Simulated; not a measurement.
# As2H3 (quartet): correlated methods under varied settings

Aim: run As2H3 (quartet) at one geometry under a spread of methods and options, and see what each costs and gives.

Computed with an electronic-structure code, Gaussian basis. Level: the settings change from run to run.

22 further runs of the same task are left out: 8 that didn't finish, 14 set aside as unsound or not needed. Runs told in other sessions of the task aren't counted.

## 1. The system

The geometry is a PBE0/def2-TZVP stationary point (not a proven minimum) of the parent state, kept for this charge and spin. No spin-orbit coupling is included. The filled d shell of As may be among the frozen orbitals whatever the setting's name suggests.

5 atoms, charge 0, spin multiplicity 4.

Atoms are counted from 1 here; the program's logs count them from 0.

Bond lengths: As1–As2 2.421 Å, As1–H3 1.524 Å, As1–H4 1.522 Å, As2–H5 1.528 Å. Angles: As2–As1–H3 95.2°, As2–As1–H4 93.7°, H3–As1–H4 92.9°, As1–As2–H5 90.7°.

Geometry (Å):

```
As    0.04494    0.02844    1.20016
As   -0.02058   -0.04013   -1.21933
H    -1.29554    0.73613    1.35377
H    -0.57895   -1.35136    1.35320
H     0.06388    1.48462   -1.28224
```

## 2. MP2 on UHF/cc-pVDZ

File in.yaml:

```yaml
crystal:
  periodic: [false, false, false]
  atoms:
    - {symbol: As, position_ang: [0.044935, 0.028439, 1.200164]}
    - {symbol: As, position_ang: [-0.020577, -0.040135, -1.219332]}
    - {symbol: H, position_ang: [-1.295538, 0.736132, 1.353769]}
    - {symbol: H, position_ang: [-0.578949, -1.351358, 1.353196]}
    - {symbol: H, position_ang: [0.063884, 1.484618, -1.282235]}
basis:
  gaussian: {orbitals: cc-pVDZ, fitting: {mean_field: def2-universal-jkfit}, point_charges: [{charge: 1.00, position_ang: [4.767, 0.000, -0.816]}]}
magnetization: {spin_polarized: true, initial_magnetization: 3}
correlation: {method: mp2, electrons: outside_noble_gas}
scf: {lower_state_search: off}
```

Command:

```bash
dft run in.yaml --threads 1 --pin off --events-out ev --progress --plain --max-ram 2393MiB
```

The program printed:

```text
Functional definition: HF
  name "HF"
  cite "Fock, Z. Phys. 61, 126 (1930) doi:10.1007/BF01340294"
  parent pbe
  exchange = exact_x
  correlation = 0
these checks for a lower state are left out or cut short: stability, starts, cluster_reference, orbital_swaps, neighbouring_geometries, increment
586 factors; integrals over basis functions are off by at most 3.9e-1 eV
mean field evaluation 1: about -121631.8186 eV, gradient 8.3e0 eV
mean field evaluation 2: about -121632.6892 eV, gradient 3.1e0 eV
mean field evaluation 4: about -121632.9031 eV, gradient 6.7e-1 eV
mean field evaluation 8: about -121632.9249 eV, gradient 1.2e-6 eV
mean field -121632.92488959 eV, -4469.9275439349 hartree, gradient 1.2e-6 eV, S^2 3.771633; 0 other end points of the search recorded, 0 dependent functions left out
28 core orbitals not correlated: weight in the atoms' cores, before any rotation towards them, 1.000 or more for the frozen orbitals, at most 0.000 for the correlated occupied ones
reference -121632.92488959 eV, -4469.9275439349 hartree; 8, 5 occupied and 33, 36 virtual orbitals, 586 factors
second order -5.17991503 eV of doubles, -0.00000000 eV of singles
Total energy: -121638.10480463 eV, -4470.1179023014 hartree
Checks for a lower state left out: stability, starts, cluster_reference, orbital_swaps, neighbouring_geometries, increment
```

It took 1.1 s on 1 thread of Arm Neoverse V1, shared host.

From the report: ⟨S²⟩ of the determinant 3.772 (pure quartet: 3.75).

## 3. HF (UHF)/cc-pVDZ

Changes to in.yaml since step 2:

```diff
@@ -9,5 +9,5 @@
 basis:
-  gaussian: {orbitals: cc-pVDZ, fitting: {mean_field: def2-universal-jkfit}, point_charges: [{charge: 1.00, position_ang: [4.767, 0.000, -0.816]}]}
+  gaussian: {orbitals: cc-pVDZ}
 magnetization: {spin_polarized: true, initial_magnetization: 3}
-correlation: {method: mp2, electrons: outside_noble_gas}
-scf: {lower_state_search: off}
+hamiltonian: {xc: hf}
+output: {forces: true, orbitals: {seedname: orbitals}}
```

Launched as before.

The program printed, shortened:

```text
Functional definition: HF
  name "HF"
  cite "Fock, Z. Phys. 61, 126 (1930) doi:10.1007/BF01340294"
  parent pbe
[...]
788 factors; integrals over basis functions are off by at most 1.3e-3 eV
[...]
mean field -121632.88720723 eV, -4469.9261591336 hartree, gradient 3.5e-5 eV, S^2 3.771427; 0 other end points of the search recorded, 0 dependent functions left out
[...]
reference -121632.88720723 eV, -4469.9261591336 hartree; 36, 33 occupied and 33, 36 virtual orbitals, 788 factors
Total energy: -121632.88720723 eV, -4469.9261591336 hartree
Atom 0 at     0.044935     0.028439     1.200164 Å, force    -0.514491    -0.105887     6.272281 eV/Å
Atom 1 at    -0.020577    -0.040135    -1.219332 Å, force    -0.230217     0.262589    -6.249498 eV/Å
Atom 2 at    -1.295538     0.736132     1.353769 Å, force     0.274212    -0.025224    -0.001076 eV/Å
Atom 3 at    -0.578949    -1.351358     1.353196 Å, force     0.357402     0.206473     0.058134 eV/Å
Atom 4 at     0.063884     1.484618    -1.282235 Å, force     0.113094    -0.337951    -0.079840 eV/Å
Dipole moment:    -0.008939     0.022284     0.055186 e Å
```

Wall time 5.5 s (1 thread of Arm Neoverse V1, shared host).

From the report: ⟨S²⟩ of the determinant 3.771 (pure quartet: 3.75).

## 4. HF (ROHF)/def2-SVP

Changes to in.yaml since step 3:

```diff
@@ -9,5 +9,6 @@
 basis:
-  gaussian: {orbitals: cc-pVDZ}
-magnetization: {spin_polarized: true, initial_magnetization: 3}
+  gaussian: {orbitals: def2-SVP}
+magnetization: {spin_polarized: false, initial_magnetization: 3}
 hamiltonian: {xc: hf}
-output: {forces: true, orbitals: {seedname: orbitals}}
+scf: {lower_state_search: light}
+output: {orbitals: {seedname: orbitals}}
```

Same command.

The program printed:

```text
Functional definition: HF
  name "HF"
  cite "Fock, Z. Phys. 61, 126 (1930) doi:10.1007/BF01340294"
  parent pbe
  exchange = exact_x
  correlation = 0
785 factors; integrals over basis functions are off by at most 1.2e-3 eV
mean field evaluation 1: about -121618.1168 eV, gradient 9.7e0 eV
mean field evaluation 2: about -121618.1335 eV, gradient 9.7e0 eV
mean field evaluation 4: about -121619.1161 eV, gradient 1.8e0 eV
mean field evaluation 8: about -121619.1349 eV, gradient 1.6e-1 eV
mean field evaluation 16: about -121580.8134 eV, gradient 1.1e2 eV
mean field evaluation 32: about -121617.7289 eV, gradient 5.8e0 eV
mean field -121619.13547215 eV, -4469.4207921905 hartree, gradient 1.1e-5 eV, S^2 3.750000; 0 other end points of the search recorded, 0 dependent functions left out
reference -121619.13547215 eV, -4469.4207921905 hartree; 36, 33 occupied and 43, 46 virtual orbitals, 785 factors
Total energy: -121619.13547215 eV, -4469.4207921905 hartree
```

Wall time 3.4 s (1 thread of Arm Neoverse V1, shared host).

## 5. CCSD/cc-pVDZ

Changes to in.yaml since step 4:

```diff
@@ -9,6 +9,5 @@
 basis:
-  gaussian: {orbitals: def2-SVP}
+  gaussian: {orbitals: cc-pVDZ}
 magnetization: {spin_polarized: false, initial_magnetization: 3}
-hamiltonian: {xc: hf}
-scf: {lower_state_search: light}
-output: {orbitals: {seedname: orbitals}}
+hamiltonian: {xc: {name: B3LYP}}
+correlation: {method: ccsd, electrons: outside_noble_gas}
```

Same command.

The program printed, shortened:

```text
Functional definition: B3LYP
  name "B3LYP"
  cite "Stephens, Devlin, Chabalowski & Frisch, J. Phys. Chem. 98, 11623 (1994) doi:10.1021/j100096a001"
  cite "Becke, Phys. Rev. A 38, 3098 (1988) doi:10.1103/PhysRevA.38.3098"
  cite "Lee, Yang & Parr, Phys. Rev. B 37, 785 (1988) doi:10.1103/PhysRevB.37.785"
  cite "Vosko, Wilk & Nusair, Can. J. Phys. 58, 1200 (1980) doi:10.1139/p80-159"
[...]
788 factors; integrals over basis functions are off by at most 1.3e-3 eV
[...]
mean field -121727.15806895 eV, -4473.3905494026 hartree, gradient 2.8e-6 eV, S^2 3.750000; 2 other end points of the search recorded, 0 dependent functions left out
[...]
28 core orbitals not correlated: weight in the atoms' cores, before any rotation towards them, 1.000 or more for the frozen orbitals, at most 0.000 for the correlated occupied ones
reference -121632.10149792 eV, -4469.8972848489 hartree; 8, 5 occupied and 33, 36 virtual orbitals, 788 factors
second order -5.52035837 eV of doubles, -0.32968287 eV of singles
cycle   1  -6.48710277 eV  change   -6.4e-1 eV  update   6.4e-2
[...]
cycle  13  -6.74877554 eV  change    7.5e-6 eV  update   8.6e-6
Total energy: -121638.85027346 eV, -4470.1452977756 hartree
```

Run time: 10 s. Hardware: 1 thread of Arm Neoverse V1, shared host.

From the report: correlation -6.7488 eV; T1 0.023; largest double amplitude 0.04. The orbitals are Kohn-Sham ones, so correlation energy and T1 don't compare with those on Hartree-Fock orbitals.

## 6. CISD/cc-pVDZ

Changes to in.yaml since step 5:

```diff
@@ -11,3 +11,3 @@
 magnetization: {spin_polarized: false, initial_magnetization: 3}
-hamiltonian: {xc: {name: B3LYP}}
-correlation: {method: ccsd, electrons: outside_noble_gas}
+hamiltonian: {pseudopotentials: {relativity: scalar}}
+correlation: {active_space: {ras: {orbitals: [5, 3, 33], electrons: 13, max_holes: 2, max_particles: 2}, fixed_orbitals: true}}
```

The command is unchanged.

The program printed:

```text
Functional definition: HF
  name "HF"
  cite "Fock, Z. Phys. 61, 126 (1930) doi:10.1007/BF01340294"
  parent pbe
  exchange = exact_x
  correlation = 0
789 factors; integrals over basis functions are off by at most 1.3e-3 eV
mean field evaluation 1: about -122687.7676 eV, gradient 9.6e0 eV
mean field evaluation 2: about -122687.7711 eV, gradient 9.5e0 eV
mean field evaluation 4: about -122688.7742 eV, gradient 1.2e0 eV
mean field evaluation 8: about -122688.7904 eV, gradient 1.0e-3 eV
mean field -122688.79040571 eV, -4508.7298859610 hartree, gradient 2.8e-6 eV, S^2 3.750000; 0 other end points of the search recorded, 0 dependent functions left out
reference -122688.79040571 eV, -4508.7298859610 hartree; 36, 33 occupied and 33, 36 virtual orbitals, 789 factors
state -122694.67502421 eV, -4508.9461417020 hartree
Total energy: -122694.67502421 eV, -4508.9461417020 hartree
Relativity: scalar
```

Run time: 18 s. Hardware: 1 thread of Arm Neoverse V1, shared host.

From the report: 360,109 determinants.

## 7. NEVPT2(5,6)/cc-pVDZ

Changes to in.yaml since step 6:

```diff
@@ -12,2 +12,3 @@
 hamiltonian: {pseudopotentials: {relativity: scalar}}
-correlation: {active_space: {ras: {orbitals: [5, 3, 33], electrons: 13, max_holes: 2, max_particles: 2}, fixed_orbitals: true}}
+correlation: {method: sc_nevpt2, electrons: outside_noble_gas, active_space: {window: {electrons: 5, orbitals: 6}}}
+accuracy: high
```

Launched as before.

The program printed:

```text
Functional definition: HF
  name "HF"
  cite "Fock, Z. Phys. 61, 126 (1930) doi:10.1007/BF01340294"
  parent pbe
  exchange = exact_x
  correlation = 0
1485 factors; integrals over basis functions are off by at most 4.5e-9 eV
mean field evaluation 1: about -122687.7532 eV, gradient 9.5e0 eV
mean field evaluation 2: about -122687.7697 eV, gradient 9.6e0 eV
mean field evaluation 4: about -122688.7752 eV, gradient 1.2e0 eV
mean field evaluation 8: about -122688.7906 eV, gradient 1.0e-3 eV
mean field -122688.79057309 eV, -4508.7298921119 hartree, gradient 2.0e-8 eV, S^2 3.750000; 0 other end points of the search recorded, 0 dependent functions left out
reference -122688.79057309 eV, -4508.7298921119 hartree; 36, 33 occupied and 33, 36 virtual orbitals, 1485 factors
state -122689.39037259 eV, -4508.7519343369 hartree
state -122689.39037259 eV, -4508.7519343369 hartree; corrected -122694.12452517 eV, -4508.9259112356 hartree
Total energy: -122694.12452517 eV, -4508.9259112356 hartree
Relativity: scalar
```

Wall time 36 s (1 thread of Arm Neoverse V1, shared host); peak memory 0.37 GiB.

From the report: 90 determinants; active occupations 1.97, 1.00, 1.00, 1.00, 0.03, 0.00.

## 8. CCSD on UHF/STO-3G

File in.yaml:

```yaml
crystal:
  periodic: [false, false, false]
  atoms:
    - {symbol: As, position_ang: [0.044935, 0.028439, 1.200164]}
    - {symbol: As, position_ang: [-0.020577, -0.040135, -1.219332]}
    - {symbol: H, position_ang: [-1.295538, 0.736132, 1.353769]}
    - {symbol: H, position_ang: [-0.578949, -1.351358, 1.353196]}
    - {symbol: H, position_ang: [0.063884, 1.484618, -1.282235]}
basis:
  gaussian: {orbitals: STO-3G}
magnetization: {spin_polarized: true, initial_magnetization: 3}
hamiltonian: {pseudopotentials: {relativity: none}}
correlation: {method: ccsd, electrons: outside_noble_gas}
scf: {lower_state_search: light}
output: {forces: true}
```

Same command.

The program printed, shortened:

```text
Functional definition: HF
  name "HF"
  cite "Fock, Z. Phys. 61, 126 (1930) doi:10.1007/BF01340294"
  parent pbe
[...]
398 factors; integrals over basis functions are off by at most 1.7e-5 eV
[...]
mean field -120277.19776216 eV, -4420.1054909466 hartree, gradient 9.7e-6 eV, S^2 3.771018; 1 other end points of the search recorded, 0 dependent functions left out
determinant -120277.19776216 eV, -4420.1054909466 hartree, with singles and doubles -120279.01768236 eV, -4420.1723717804 hartree
determinant -120274.54926739 eV, -4420.0081605588 hartree, with singles and doubles -120276.52661258 eV, -4420.0808266545 hartree
28 core orbitals not correlated: weight in the atoms' cores, before any rotation towards them, 0.994 or more for the frozen orbitals, at most 0.004 for the correlated occupied ones
reference -120277.19776216 eV, -4420.1054909466 hartree; 8, 5 occupied and 3, 6 virtual orbitals, 398 factors
second order -1.15760699 eV of doubles, -0.00000000 eV of singles
cycle   1  -1.82031037 eV  change   -3.9e-4 eV  update   7.6e-4
[...]
cycle  10  -1.82075555 eV  change   -1.2e-6 eV  update   7.5e-7
[...]
Total energy: -120279.01851771 eV, -4420.1724024789 hartree
Atom 0 at     0.044935     0.028439     1.200164 Å, force    -0.677197     0.073005     8.312536 eV/Å
Atom 1 at    -0.020577    -0.040135    -1.219332 Å, force    -0.429118     0.381014    -8.046000 eV/Å
Atom 2 at    -1.295538     0.736132     1.353769 Å, force     0.584650    -0.350463    -0.182557 eV/Å
Atom 3 at    -0.578949    -1.351358     1.353196 Å, force     0.405882     0.608441    -0.206143 eV/Å
Atom 4 at     0.063884     1.484618    -1.282235 Å, force     0.115783    -0.711997     0.122164 eV/Å
Dipole moment:    -0.064700     0.037900    -0.015569 e Å
```

Wall time 2.5 s (1 thread of Arm Neoverse V1, shared host).

From the report: ⟨S²⟩ of the determinant 3.771 (pure quartet: 3.75); correlation -1.8208 eV; T1 0.010; largest double amplitude 0.07.

## 9. MP2 on ROHF/cc-pVDZ

File in.yaml:

```yaml
crystal:
  periodic: [false, false, false]
  atoms:
    - {symbol: As, position_ang: [0.044935, 0.028439, 1.200164]}
    - {symbol: As, position_ang: [-0.020577, -0.040135, -1.219332]}
    - {symbol: H, position_ang: [-1.295538, 0.736132, 1.353769]}
    - {symbol: H, position_ang: [-0.578949, -1.351358, 1.353196]}
    - {symbol: H, position_ang: [0.063884, 1.484618, -1.282235]}
basis:
  gaussian: {orbitals: cc-pVDZ}
magnetization: {spin_polarized: false, initial_magnetization: 3}
correlation: {method: mp2, electrons: valence}
```

Same command.

The program printed:

```text
Functional definition: HF
  name "HF"
  cite "Fock, Z. Phys. 61, 126 (1930) doi:10.1007/BF01340294"
  parent pbe
  exchange = exact_x
  correlation = 0
788 factors; integrals over basis functions are off by at most 1.3e-3 eV
mean field evaluation 1: about -121631.6993 eV, gradient 9.6e0 eV
mean field evaluation 2: about -121631.7028 eV, gradient 9.6e0 eV
mean field evaluation 4: about -121632.6977 eV, gradient 1.2e0 eV
mean field evaluation 8: about -121632.7136 eV, gradient 1.2e-3 eV
mean field -121632.71364088 eV, -4469.9197806878 hartree, gradient 1.6e-6 eV, S^2 3.750000; 0 other end points of the search recorded, 0 dependent functions left out
mean field evaluation 16: about -121632.8657 eV, gradient 6.7e-1 eV
18 core orbitals not correlated: weight in the atoms' cores, before any rotation towards them, 1.000 or more for the frozen orbitals, at most 0.000 for the correlated occupied ones
reference -121632.71364088 eV, -4469.9197806878 hartree; 18, 15 occupied and 33, 36 virtual orbitals, 788 factors
second order -6.24599928 eV of doubles, -0.10425999 eV of singles
Total energy: -121639.06390014 eV, -4470.1531484114 hartree
```

Run time: 6 s. Hardware: 1 thread of Arm Neoverse V1, shared host.

## 10. CASCI(11,7)/STO-3G

Changes to in.yaml since step 9:

```diff
@@ -9,4 +9,6 @@
 basis:
-  gaussian: {orbitals: cc-pVDZ}
+  gaussian: {orbitals: STO-3G, fitting: {mean_field: def2-universal-jkfit}}
 magnetization: {spin_polarized: false, initial_magnetization: 3}
-correlation: {method: mp2, electrons: valence}
+correlation: {active_space: {window: {electrons: 11, orbitals: 7}, fixed_orbitals: true}}
+accuracy: high
+scf: {lower_state_search: off}
```

The command is unchanged.

The program printed:

```text
Functional definition: HF
  name "HF"
  cite "Fock, Z. Phys. 61, 126 (1930) doi:10.1007/BF01340294"
  parent pbe
  exchange = exact_x
  correlation = 0
these checks for a lower state are left out or cut short: stability, starts, cluster_reference, orbital_swaps, neighbouring_geometries, increment
586 factors; integrals over basis functions are off by at most 1.7e-2 eV
mean field evaluation 1: about -120276.4730 eV, gradient 6.1e0 eV
mean field evaluation 2: about -120277.0295 eV, gradient 1.8e0 eV
mean field evaluation 4: about -120277.1087 eV, gradient 2.1e-1 eV
mean field -120277.11070999 eV, -4420.1022918385 hartree, gradient 1.8e-8 eV, S^2 3.750000; 0 other end points of the search recorded, 0 dependent functions left out
reference -120277.11070999 eV, -4420.1022918385 hartree; 36, 33 occupied and 3, 6 virtual orbitals, 586 factors
state -120277.15522640 eV, -4420.1039277864 hartree
Total energy: -120277.15522640 eV, -4420.1039277864 hartree
Checks for a lower state left out: stability, starts, cluster_reference, orbital_swaps, neighbouring_geometries, increment
```

It took 0.94 s on 1 thread of Arm Neoverse V1, shared host.

From the report: 35 determinants; active occupations 2.00, 2.00, 2.00, 2.00, 1.00, 1.00, 1.00.

## 11. All runs side by side

Where basis and cores are those of an earlier UCCSDT(Q)/cc-pVDZ run (-121639.3813 eV), and the records show the same count of frozen orbitals and kind of state, the miss against it is given; a blank cell means that this couldn't be shown.

| level | correlated | functions | energy (eV) | from UCCSDT(Q) (meV) | time |
| --- | --- | --- | --- | --- | --- |
| MP2 on UHF/cc-pVDZ (beside a point charge) | outside noble gas | 69 | -121638.1048 |  | 1.1 s |
| HF (UHF)/cc-pVDZ |  | 69 | -121632.8872 | 6494.1 | 5.5 s |
| HF (ROHF)/def2-SVP |  | 79 | -121619.1355 |  | 3.4 s |
| CCSD/cc-pVDZ (on B3LYP orbitals) | outside noble gas | 69 | -121638.8503 | 531.0 | 10 s |
| CISD/cc-pVDZ (relativity set) | outside noble gas | 69 | -122694.6750 |  | 18 s |
| NEVPT2(5,6)/cc-pVDZ (relativity set) | outside noble gas | 69 | -122694.1245 |  | 36 s |
| CCSD on UHF/STO-3G | outside noble gas | 39 | -120279.0185 |  | 2.5 s |
| MP2 on ROHF/cc-pVDZ | valence | 69 | -121639.0639 |  | 6 s |
| CASCI(11,7)/STO-3G |  | 39 | -120277.1552 |  | 0.94 s |

## 12. Results

| quantity | value |
| --- | --- |
| runs | 9 |
| quickest | CASCI(11,7)/STO-3G, 0.94 s |
| slowest | NEVPT2(5,6)/cc-pVDZ (relativity set), 36 s |

What this shows: Total energies in different bases, with other cores or another treatment of relativity can't be set against each other. «valence» and «outside noble gas» are the program's key words; the logs give how many orbitals each freezes, and for Ga to Kr the 3d shell needn't follow the word's plain sense. NEVPT2(5,6)/cc-pVDZ (relativity set) took 38 times as long as CASCI(11,7)/STO-3G; the jobs differ in more than the method. Hartree-Fock, CASSCF and CASCI lack dynamic correlation by design. Cores frozen from Kohn-Sham orbitals shift the total energy.
